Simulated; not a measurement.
# GaN: a line through a two-coordinate scan

Aim: follow the energy of GaN (F-43m, No. 216; 2 atoms in the cell) along one coordinate, amplitude of mode 5 (537 cm⁻¹), with the other held at amplitude of mode 4 (537 cm⁻¹) = −0.130 Å.

Method: DFT PBEsol, scalar-relativistic, plane waves, PAW.

1 further run of the same task is left out (set aside as unsound or not needed).

## 1. Starting point

It takes space group F-43m (No. 216, cubic). Conventional cell: a = 4.498 Å, b = 4.498 Å, c = 4.498 Å, α = 90.00°, β = 90.00°, γ = 90.00°. Around Ga (site symmetry -43m) lie 4 N at 1.95 Å. N (site symmetry -43m) is surrounded by 4 Ga at 1.95 Å.

Coordinates:

```
Ga N
1.0
     0.00000    2.24896    2.24896
     2.24896    0.00000    2.24896
     2.24896    2.24896    0.00000
Ga N
1 1
Direct
  0.00000 0.00000 0.00000
  0.75000 0.75000 0.75000
```

It goes back to an entry of the Materials Project.

It is the result of an earlier relaxation at this level (volume 11.37 Å³/atom; gap on the mesh: 1.70 eV).

## 2. The scan

The energy is mapped over two normal modes frozen in (zone-centre modes of the cell shown).

First coordinate, amplitude of mode 4 (537 cm⁻¹), largest displacement: 9 values from −0.130 Å. Second coordinate, amplitude of mode 5 (537 cm⁻¹), largest displacement: 9 values from −0.130 Å.

Nothing else is relaxed (the cell and all other modes fixed). Energies count from the relaxed high-symmetry cell. Points are written as (first, second).

The modes come from a phonon run on the reference cell, made beforehand.

The patterns, per unit of each coordinate (Å):

| atom | x1 | y1 | z1 | x2 | y2 | z2 |
| --- | --- | --- | --- | --- | --- | --- |
| Ga1 | -0.201 | 0.000 | 0.000 | 0.000 | 0.000 | -0.201 |
| N2 | 1.000 | 0.000 | 0.000 | 0.000 | 0.000 | 1.000 |

## 3. Point (−0.130 Å, −0.130 Å)

The input, input.yaml:

```yaml
crystal:
  lattice:
    - [0.0, 2.2489555081, 2.2489555081]
    - [2.2489555081, 0.0, 2.2489555081]
    - [2.2489555081, 2.2489555081, 0.0]
  atoms:
    - { symbol: Ga, position: [0.0, 0.0116126557, 0.0] }
    - { symbol: "N", position: [0.75, 0.6921953882, 0.75] }
basis:
  ecutwfc: 520.0
kpoints:
  mp_grid: { grid: [10, 10, 10] }
hamiltonian:
  xc: pbesol
  pseudopotentials: { kind: paw }
scf:
  occupations: { method: gaussian, width: 0.05 }
output:
  forces: true
  stress: true
  eigenvalues: true
```

On the command line:

```bash
$ dft run input.yaml --threads 1 --pin off --max-ram 2048MiB --backend cpu --events-out ev --progress --plain --runs-dir out
```

Output:

```text
Warning: RAYON_NUM_THREADS=1 ignored (pool sized by the plan → 1); use --threads N
Engine: dft, aarch64-unknown-linux-gnu
Pseudopotentials: kind: paw
Pseudopotential: Ga, paw, valence charge 13, recommended cutoff 420 eV (normal), Ga.paw
Pseudopotential: N, paw, valence charge 5, recommended cutoff 420 eV (normal), N.paw
Functional definition: PBEsol
  exchange = pbesol_x
  correlation = pbesol_c
Crystal: 2 atoms, lattice volume = 22.750 Å³
Basis set: ecut = 520 eV, 609 PW (Γ), exchange–correlation on 48×48×48 points (8 copies of the dense FFT grid, shifted against one another)
Bands: 13, of which v1, the nominal top of the filled ones, is band 9 counted from 1 (8 counted from 0)
Symmetry: 2 space group operations
Space group: Cm (ITA 8), of the structure as read, at distance tolerance 2.8e-5 Å
k-points: 282 of 1000 (time reversal used)
Non-local potential: Ga, projectors of the file, l = 0: 2, l = 1: 2, l = 2: 3, l = 3: 1
Non-local potential: N, projectors of the file, l = 0: 2, l = 1: 2, l = 2: 1
PAW form: soft (Blöchl's): semilocal exchange-correlation on the pseudo side does not see the compensation charge
PAW frozen core: Ga, regenerated for the run's functional, and the local potential with it (the file was generated under x = pbe(κ = 0.804, μ = 0.2195149727645171), c = pbe(β = 0.06672455060314922))
PAW frozen core: N, regenerated for the run's functional, and the local potential with it (the file was generated under x = pbe(κ = 0.804, μ = 0.2195149727645171), c = pbe(β = 0.06672455060314922))
PAW one-centre angular grid: Ga, 590 points (default); XC on 64 Gauss nodes
PAW one-centre angular grid: N, 110 points (default); XC on 64 Gauss nodes
Initial density: superposition of atomic densities (neutral atoms: chi_scale 0, normalization atom), corrected by the library's trained network
Initial wavefunctions: pseudopotential atomic-orbital guess
Functional: x = pbesol(κ = 0.804, μ = 0.12345679012345678), c = pbesol(β = 0.046)
SCF iter   1: F=—  HF=-4122.536572 eV  |F-HF|=—  |Δ(HF+E_count)|=         —  Δρ=1.18e-2  dr2=3.15e-2  ethr=1.77e-3  ⟨swp⟩=5.2  Hψ=20272  notcnv=0
preconditioner: auto → none  [insulator: Δε(μ)=1.334 eV  Ē_g=18.705 eV  σ=0.050 eV  W_gap=1.00  n_scr=8 (ndim 8)  ℏωp=33.0 eV  f_vac=0.000  D(μ)=0.00/eV (n_scr^D=0)  ε∞_Penn≈4.1]
SCF iter   2: F=—  HF=-4122.528647 eV  |F-HF|=—  |Δ(HF+E_count)|=   7.93e-3  Δρ=3.96e-3  dr2=4.07e-3  ethr=1.75e-4  ⟨swp⟩=2.0  Hψ=7033  notcnv=0
SCF iter   3: F=—  HF=-4122.527676 eV  |F-HF|=—  |Δ(HF+E_count)|=   9.71e-4  Δρ=1.07e-3  dr2=1.12e-4  ethr=2.26e-5  ⟨swp⟩=2.8  Hψ=7009  notcnv=0
SCF iter   4: F=—  HF=-4122.527571 eV  |F-HF|=—  |Δ(HF+E_count)|=   1.05e-4  Δρ=3.31e-4  dr2=8.12e-6  ethr=6.24e-7  ⟨swp⟩=2.0  Hψ=5851  notcnv=0
SCF iter   5: F=—  HF=-4122.527574 eV  |F-HF|=—  |Δ(HF+E_count)|=   3.15e-6  Δρ=3.14e-5  dr2=1.63e-7  ethr=4.51e-8  ⟨swp⟩=2.0  Hψ=6214  notcnv=0
SCF iter   6: F=-4122.527574 eV  HF=-4122.527574 eV  |F-HF|=7.70e-10  |Δ(HF+E_count)|=   4.49e-8  Δρ=5.67e-6  dr2=2.86e-9  ethr=5.56e-10  ⟨swp⟩=4.9  Hψ=16285  notcnv=0
SCF 1 converged in 6 iterations: F = -4122.527574 eV  dr2 = 2.86e-9
SCF converged after 6 iterations
Free energy (F): -4122.527574 eV
Harris-Foulkes:  -4122.527574 eV  (|F-HF|=7.70e-10)
Internal energy: -4122.527574 eV  (E = F + TS)
E sigma→0 (E₀):  -4122.527574 eV
Fermi energy:    10.606124 eV
--- Per-component energies (eV) ---
  E_band       = -7.823773
  E_kinetic    = 247.074130
  E_local      = -1952.508415  (includes V_loc(G=0)·N_el)
  E_nonlocal   = 475.749008
  E_hartree    = 896.284312
  E_xc         = -127.894748
  E_vxc        = -134.090751  (∫ρ·V_xc dr)
  E_paw        = -2075.708638  (= ΣΔE_a)
  E_vpaw       = -436.616895  (= ΣTr[D̂ρ^β])
  E_aug_tail   = -0.000003  (compensation charges beyond the density's cutoff)
  E_ewald      = -1586.414296
  E_core_change = 0.891077  (= ΣΔE_core)
  E_smearing   = -0.000000  (= −TS)
  E_closure    = -0.000000  (closes the sum)
  Σ components = -4122.527574   (vs F -4122.527574, Δ=0.00e0)
--- Forces (eV/Å), atoms counted from 1 ---
  atom   1  Ga    -2.09531109     1.37872728    -2.09531109
  atom   2  N      2.09530975    -1.37872298     2.09530975
  max |Σ_I F_I| component: 4.30e-6 eV/Å
--- Stress (GPa, compression-positive) ---
        3.809639     -10.492351       6.434374
      -10.492351       7.749806     -10.492351
        6.434374     -10.492351       3.809639
  P = ⅓ Tr σ = 5.1230 GPa (51.230 kbar)
--- Band table (eV; the first three rows and the last of 282) ---
  k-point 0: bands = ["-6.5543", "-4.0113", "-3.9637", "-3.8455", "-3.6611", "-3.6503", "9.0767", "9.6665", "9.8908", "11.3215", "19.7679", "19.8064", "20.4480"]
  k-point 1: bands = ["-6.4459", "-4.0089", "-3.9414", "-3.8007", "-3.6620", "-3.6519", "8.3877", "9.1479", "9.7902", "12.1941", "19.1175", "19.9178", "20.7712"]
  k-point 2: bands = ["-6.1707", "-3.9875", "-3.9049", "-3.6735", "-3.6513", "-3.6122", "6.6177", "8.7912", "9.6145", "13.2674", "18.3289", "19.8559", "21.2419"]
  k-point 281: bands = ["-5.7328", "-3.9607", "-3.9226", "-3.6159", "-3.6136", "-2.2893", "3.0042", "8.2437", "8.9953", "13.9273", "18.1056", "18.9833", "20.3452"]
```

Wall time 16 s (1 thread of Arm Neoverse N1, shared host); peak memory 0.41 GiB.

That is 314 meV from the zero.

## 4. The run at (−0.130 Å, −0.098 Å)

input.yaml, as its differences from that of step 3:

```diff
@@ -6,4 +6,4 @@
   atoms:
-    - { symbol: Ga, position: [0.0, 0.0116126557, 0.0] }
-    - { symbol: "N", position: [0.75, 0.6921953882, 0.75] }
+    - { symbol: Ga, position: [-0.001451582, 0.0101610738, 0.001451582] }
+    - { symbol: "N", position: [0.7572255765, 0.6994209647, 0.7427744235] }
 basis:
@@ -21 +21,5 @@
   eigenvalues: true
+  write_density: true
+  write_potential: true
+  elf: true
+  volumetric_format: npy
```

On the command line:

```bash
$ dft run input.yaml --threads 1 --pin off --max-ram 2048MiB --backend cpu --events-out ev --progress --plain --runs-dir out
```

Output:

```text
Warning: RAYON_NUM_THREADS=1 ignored (pool sized by the plan → 1); use --threads N
[... 7 set-up lines as earlier in the session ...]
Crystal: 2 atoms, lattice volume = 22.750 Å³
Basis set: ecut = 520 eV, 609 PW (Γ), exchange–correlation on 48×48×48 points (8 copies of the dense FFT grid, shifted against one another)
Bands: 13, of which v1, the nominal top of the filled ones, is band 9 counted from 1 (8 counted from 0)
Symmetry: 1 space group operations
Space group: P1 (ITA 1), of the structure as read, at distance tolerance 2.8e-5 Å
k-points: 504 of 1000 (time reversal used)
[... 10 set-up lines as earlier in the session ...]
SCF iter   1: F=—  HF=-4122.608659 eV  |F-HF|=—  |Δ(HF+E_count)|=         —  Δρ=1.18e-2  dr2=3.17e-2  ethr=1.77e-3  ⟨swp⟩=5.1  Hψ=36077  notcnv=0
preconditioner: auto → none  [insulator: Δε(μ)=1.349 eV  Ē_g=18.698 eV  σ=0.050 eV  W_gap=1.00  n_scr=8 (ndim 8)  ℏωp=33.0 eV  f_vac=0.000  D(μ)=0.00/eV (n_scr^D=0)  ε∞_Penn≈4.1]
SCF iter   2: F=—  HF=-4122.600673 eV  |F-HF|=—  |Δ(HF+E_count)|=   7.99e-3  Δρ=3.97e-3  dr2=4.10e-3  ethr=1.76e-4  ⟨swp⟩=2.0  Hψ=12577  notcnv=0
SCF iter   3: F=—  HF=-4122.599687 eV  |F-HF|=—  |Δ(HF+E_count)|=   9.86e-4  Δρ=1.06e-3  dr2=1.11e-4  ethr=2.28e-5  ⟨swp⟩=2.8  Hψ=12544  notcnv=0
SCF iter   4: F=—  HF=-4122.599583 eV  |F-HF|=—  |Δ(HF+E_count)|=   1.04e-4  Δρ=3.31e-4  dr2=8.10e-6  ethr=6.14e-7  ⟨swp⟩=2.0  Hψ=10458  notcnv=0
SCF iter   5: F=—  HF=-4122.599585 eV  |F-HF|=—  |Δ(HF+E_count)|=   2.41e-6  Δρ=3.13e-5  dr2=1.61e-7  ethr=4.50e-8  ⟨swp⟩=2.0  Hψ=11105  notcnv=0
SCF iter   6: F=-4122.599585 eV  HF=-4122.599585 eV  |F-HF|=3.61e-10  |Δ(HF+E_count)|=   4.40e-8  Δρ=5.33e-6  dr2=2.52e-9  ethr=5.56e-10  ⟨swp⟩=8.3  Hψ=41101  notcnv=0
SCF 1 converged in 6 iterations: F = -4122.599585 eV  dr2 = 2.52e-9
SCF converged after 6 iterations
Free energy (F): -4122.599585 eV
Harris-Foulkes:  -4122.599585 eV  (|F-HF|=3.61e-10)
Internal energy: -4122.599585 eV  (E = F + TS)
E sigma→0 (E₀):  -4122.599585 eV
Fermi energy:    10.595465 eV
--- Per-component energies (eV) ---
  E_band       = -7.595544
  E_kinetic    = 246.947380
  E_local      = -1950.937580  (includes V_loc(G=0)·N_el)
  E_nonlocal   = 475.770404
  E_hartree    = 895.732468
  E_xc         = -127.843131
  E_vxc        = -134.031177  (∫ρ·V_xc dr)
  E_paw        = -2075.809064  (= ΣΔE_a)
  E_vpaw       = -436.810023  (= ΣTr[D̂ρ^β])
  E_aug_tail   = -0.000002  (compensation charges beyond the density's cutoff)
  E_ewald      = -1587.351135
  E_core_change = 0.891077  (= ΣΔE_core)
  E_smearing   = -0.000000  (= −TS)
  E_closure    = -0.000000  (closes the sum)
  Σ components = -4122.599585   (vs F -4122.599585, Δ=0.00e0)
--- Forces (eV/Å), atoms counted from 1 ---
  atom   1  Ga    -1.99793179     1.02690613    -1.59148628
  atom   2  N      1.99793094    -1.02690289     1.59148578
  max |Σ_I F_I| component: 3.24e-6 eV/Å
--- Stress (GPa, compression-positive) ---
        2.252101      -7.799627       4.855563
       -7.799627       5.926668     -10.045561
        4.855563     -10.045561       3.705939
  P = ⅓ Tr σ = 3.9616 GPa (39.616 kbar)
--- Band table (eV; the first three rows and the last of 504) ---
  k-point 0: bands = ["-6.5146", "-3.9973", "-3.9408", "-3.8478", "-3.6404", "-3.6301", "9.1393", "9.6570", "9.8726", "11.3183", "19.7698", "19.7939", "20.3523"]
  k-point 1: bands = ["-6.4033", "-3.9936", "-3.9177", "-3.8065", "-3.6413", "-3.6319", "8.3584", "9.2293", "9.7713", "12.1807", "19.1774", "19.8848", "20.6617"]
  k-point 2: bands = ["-6.1203", "-3.9675", "-3.8809", "-3.6636", "-3.6315", "-3.6155", "6.5739", "8.8772", "9.5785", "13.2578", "18.3998", "19.8755", "21.1295"]
  k-point 503: bands = ["-5.6783", "-3.9332", "-3.8991", "-3.5962", "-3.5934", "-2.2905", "2.9423", "8.2778", "8.9589", "13.9597", "18.1277", "19.0811", "20.2969"]
```

It took 40 s on 1 thread of Arm Neoverse N1, shared host; peak memory 0.49 GiB.

Density in a lattice plane of the grid's cell (edges 3.18 and 3.18 Å, at 0.010 of the third edge), which holds Ga.

Values in e/Å³, 12 rows by 12 columns:
```
24.26 21.03  6.32  1.00  0.46  0.33  0.30  0.29  0.30  0.44  1.46  7.96
 4.46  6.18  3.29  1.00  0.54  0.44  0.44  0.43  0.40  0.38  0.55  1.44
 0.62  0.95  0.96  0.66  0.48  0.47  0.55  0.59  0.55  0.45  0.39  0.44
 0.31  0.36  0.39  0.36  0.34  0.39  0.51  0.65  0.67  0.57  0.41  0.31
 0.22  0.18  0.18  0.18  0.21  0.27  0.39  0.56  0.66  0.62  0.46  0.31
 0.18  0.13  0.11  0.10  0.12  0.17  0.26  0.40  0.54  0.58  0.48  0.32
 0.24  0.14  0.09  0.07  0.08  0.11  0.17  0.28  0.41  0.50  0.47  0.36
 0.34  0.19  0.11  0.07  0.06  0.08  0.12  0.22  0.36  0.51  0.57  0.49
 0.65  0.37  0.18  0.10  0.07  0.07  0.10  0.19  0.37  0.69  1.05  1.05
 4.80  1.47  0.44  0.18  0.11  0.09  0.11  0.18  0.40  1.01  3.53  6.71
25.62  8.32  1.45  0.36  0.18  0.13  0.13  0.18  0.36  0.99  6.57 22.03
49.87 25.06  4.63  0.63  0.32  0.22  0.17  0.21  0.31  0.63  4.62 24.81
```
Columns run along the first of these edges and rows up along the second, over one cell in 12 and 12 even steps from the bottom left corner. Atoms in the plane (fractional): Ga at (1.00, 0.00).

ELF in the same plane.

Ten even steps from '0' (0.02) to '9' (0.71):
```
100001223345655433221000
000001223456777654322100
000001223467888876432211
111112223468999987653222
222222233468999999875322
222222223468999999987543
222222223467999999998754
322222223457899999998865
432111122346789999999875
432111111234678999998876
432110001123456788887765
432110000012345556665554
332210000001223344444433
222211000001122223333322
222211100000112222222222
122221111001112222221111
011222211111112222210000
001122222222222222210000
100012222233322222210000
410011222344443322211001
```
Columns run along the first of these edges and rows up along the second, over one cell in 24 and 20 even steps from the bottom left corner. Atoms in the plane (fractional): Ga at (1.00, 0.00).

Both are smooth fields of the valence electrons: close to the nuclei they are not physical.

Maxima of ELF outside the ion cores: 0.85 on the N–Ga line, 0.7 Å from N; 0.85 in the shell around N, 0.6 Å from N.

On the map this point reads 242 meV.

## 5. Grid point (−0.130 Å, −0.065 Å)

The input, input.yaml:

```yaml
crystal:
  lattice:
    - [0.0, 2.2489555081, 2.2489555081]
    - [2.2489555081, 0.0, 2.2489555081]
    - [2.2489555081, 2.2489555081, 0.0]
  atoms:
    - { symbol: Ga, position: [-0.0029031639, 0.0087094918, 0.0029031639] }
    - { symbol: "N", position: [0.7644511529, 0.7066465412, 0.7355488471] }
basis:
  ecutwfc: 520.0
kpoints:
  mp_grid: { grid: [10, 10, 10] }
hamiltonian:
  xc: pbesol
  pseudopotentials: { kind: paw }
scf:
  occupations: { method: gaussian, width: 0.05 }
output:
  forces: true
  stress: true
  eigenvalues: true
```

On the command line:

```bash
$ dft run input.yaml --threads 1 --pin off --max-ram 2048MiB --backend cpu --events-out ev --progress --plain --runs-dir out
```

Output:

```text
Warning: RAYON_NUM_THREADS=1 ignored (pool sized by the plan → 1); use --threads N
[... 7 set-up lines as earlier in the session ...]
Crystal: 2 atoms, lattice volume = 22.750 Å³
Basis set: ecut = 520 eV, 609 PW (Γ), exchange–correlation on 48×48×48 points (8 copies of the dense FFT grid, shifted against one another)
Bands: 13, of which v1, the nominal top of the filled ones, is band 9 counted from 1 (8 counted from 0)
[... 2 set-up lines as earlier in the session ...]
k-points: 504 of 1000 (time reversal used)
[... 10 set-up lines as earlier in the session ...]
SCF iter   1: F=—  HF=-4122.660712 eV  |F-HF|=—  |Δ(HF+E_count)|=         —  Δρ=1.19e-2  dr2=3.18e-2  ethr=1.77e-3  ⟨swp⟩=5.1  Hψ=35968  notcnv=0
preconditioner: auto → none  [insulator: Δε(μ)=1.367 eV  Ē_g=18.692 eV  σ=0.050 eV  W_gap=1.00  n_scr=8 (ndim 8)  ℏωp=33.0 eV  f_vac=0.000  D(μ)=0.00/eV (n_scr^D=0)  ε∞_Penn≈4.1]
SCF iter   2: F=—  HF=-4122.652677 eV  |F-HF|=—  |Δ(HF+E_count)|=   8.03e-3  Δρ=3.98e-3  dr2=4.12e-3  ethr=1.76e-4  ⟨swp⟩=2.0  Hψ=12577  notcnv=0
SCF iter   3: F=—  HF=-4122.651680 eV  |F-HF|=—  |Δ(HF+E_count)|=   9.97e-4  Δρ=1.06e-3  dr2=1.10e-4  ethr=2.29e-5  ⟨swp⟩=2.8  Hψ=12528  notcnv=0
SCF iter   4: F=—  HF=-4122.651576 eV  |F-HF|=—  |Δ(HF+E_count)|=   1.04e-4  Δρ=3.32e-4  dr2=8.11e-6  ethr=6.11e-7  ⟨swp⟩=2.0  Hψ=10441  notcnv=0
SCF iter   5: F=—  HF=-4122.651579 eV  |F-HF|=—  |Δ(HF+E_count)|=   2.98e-6  Δρ=3.14e-5  dr2=1.60e-7  ethr=4.50e-8  ⟨swp⟩=2.0  Hψ=11101  notcnv=0
SCF iter   6: F=-4122.651579 eV  HF=-4122.651579 eV  |F-HF|=8.55e-11  |Δ(HF+E_count)|=   4.48e-8  Δρ=5.00e-6  dr2=2.22e-9  ethr=5.56e-10  ⟨swp⟩=4.9  Hψ=29260  notcnv=0
SCF 1 converged in 6 iterations: F = -4122.651579 eV  dr2 = 2.22e-9
SCF converged after 6 iterations
Free energy (F): -4122.651579 eV
Harris-Foulkes:  -4122.651579 eV  (|F-HF|=8.55e-11)
Internal energy: -4122.651579 eV  (E = F + TS)
E sigma→0 (E₀):  -4122.651579 eV
Fermi energy:    10.584237 eV
--- Per-component energies (eV) ---
  E_band       = -7.431238
  E_kinetic    = 246.855897
  E_local      = -1949.802672  (includes V_loc(G=0)·N_el)
  E_nonlocal   = 475.785352
  E_hartree    = 895.333267
  E_xc         = -127.806060
  E_vxc        = -133.988394  (∫ρ·V_xc dr)
  E_paw        = -2075.880944  (= ΣΔE_a)
  E_vpaw       = -436.948439  (= ΣTr[D̂ρ^β])
  E_aug_tail   = -0.000002  (compensation charges beyond the density's cutoff)
  E_ewald      = -1588.027494
  E_core_change = 0.891077  (= ΣΔE_core)
  E_smearing   = -0.000000  (= −TS)
  E_closure    = -0.000000  (closes the sum)
  Σ components = -4122.651579   (vs F -4122.651579, Δ=0.00e0)
--- Forces (eV/Å), atoms counted from 1 ---
  atom   1  Ga    -1.92822339     0.68112454    -1.07052204
  atom   2  N      1.92822263    -0.68112253     1.07052186
  max |Σ_I F_I| component: 2.01e-6 eV/Å
--- Stress (GPa, compression-positive) ---
        1.129524      -5.165613       3.250853
       -5.165613       4.613651      -9.716857
        3.250853      -9.716857       3.625368
  P = ⅓ Tr σ = 3.1228 GPa (31.228 kbar)
--- Band table (eV; the first three rows and the last of 504) ---
  k-point 0: bands = ["-6.4860", "-3.9922", "-3.9160", "-3.8527", "-3.6263", "-3.6147", "9.1828", "9.6582", "9.8523", "11.3162", "19.7499", "19.8139", "20.2760"]
  k-point 1: bands = ["-6.3722", "-3.9850", "-3.8949", "-3.8137", "-3.6272", "-3.6167", "8.3259", "9.3036", "9.7535", "12.1675", "19.2462", "19.8614", "20.5608"]
  k-point 2: bands = ["-6.0827", "-3.9518", "-3.8608", "-3.6663", "-3.6169", "-3.6117", "6.5302", "8.9540", "9.5439", "13.2484", "18.4755", "19.9038", "21.0250"]
  k-point 503: bands = ["-5.6366", "-3.9110", "-3.8808", "-3.5823", "-3.5780", "-2.2888", "2.8782", "8.2849", "8.9486", "13.9908", "18.1444", "19.1545", "20.2889"]
```

It took 29 s on 1 thread of Arm Neoverse N1, shared host; peak memory 0.5 GiB.

Energy on the map's scale: 190 meV.

(Continued in part 2 of 2.)
